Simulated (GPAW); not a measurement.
Runs of GPAW 26.7.0 on HfWC2. Symmetry: R-3m, No. 166, trigonal system. The conventional cell has a = 3.176 Å, b = 3.176 Å, c = 15.639 Å, α = 90.00°, β = 90.00°, γ = 120.00°. W (site symmetry -3m) has 6 C at 2.21 Å as nearest neighbours. Hf (site symmetry -3m) has 6 C at 2.29 Å as nearest neighbours. Around C (site symmetry 3m) lie 3 W at 2.21 Å and 3 Hf at 2.29 Å. The cell comes from a database or a generator and needn't be the stable form of this composition.

| task | level | potentials or basis | k mesh | cutoff (eV) | maxiter | band path | band points | convergence | gap on the mesh (eV) | pressure (GPa) | largest force (eV/Å) |
| --- | --- | --- | --- | --- | --- | --- | --- | --- | --- | --- | --- |
| band structure | LDA | the program's PAW data sets (release 1.2.1) made for this functional, pw | 7 × 7 × 7 | 800 | 150 | GLB1,BZGX,QFP1Z,LP | 60 | - | - | -14.8 | 0.23 |
| band structure | PBEsol | PAW data sets generated in the run's folder for this functional, pw | 7 × 7 × 7 | 800 | 150 | GLB1,BZGX,QFP1Z,LP | 60 | - | - | -8.2 | 0.21 |
| single point | PBEsol | PAW data sets generated in the run's folder for this functional, pw | 10 × 10 × 10 | 800 | 150 | - | - | - | none | (a) | 0.14 |
| single point | LDA | the program's PAW data sets (release 1.2.1) made for this functional, pw | 8 × 8 × 8 | 600 | 120 | - | - | default | none | -14.5 | (b) |

Alike in all rows: no spin polarisation; cell as given; smearing fermi-dirac 0.05 eV.

Question: Estimate the missing entries.

Answer: (a) -8.1; (b) 0.19.

Caveats: the cutoff is short for stress and forces, so pressures can be off by a GPa or more (some runs).

A k mesh can miss the band edges, and the runs leave out spin-orbit coupling on Hf, W.

A gap of «none» marks a metal or a gap under the smearing width.

Not every run made on this cell is shown here.

Wall times with 4 atoms in the input: LDA single point, 1.7 min; LDA band structure, 6.2 min; PBEsol band structure, 10 min; PBEsol single point, 24 min. They ran on one thread of various Arm Neoverse and Intel Xeon processors. This isn't a like-for-like benchmark. The hosts were shared with other jobs, which can slow a run.
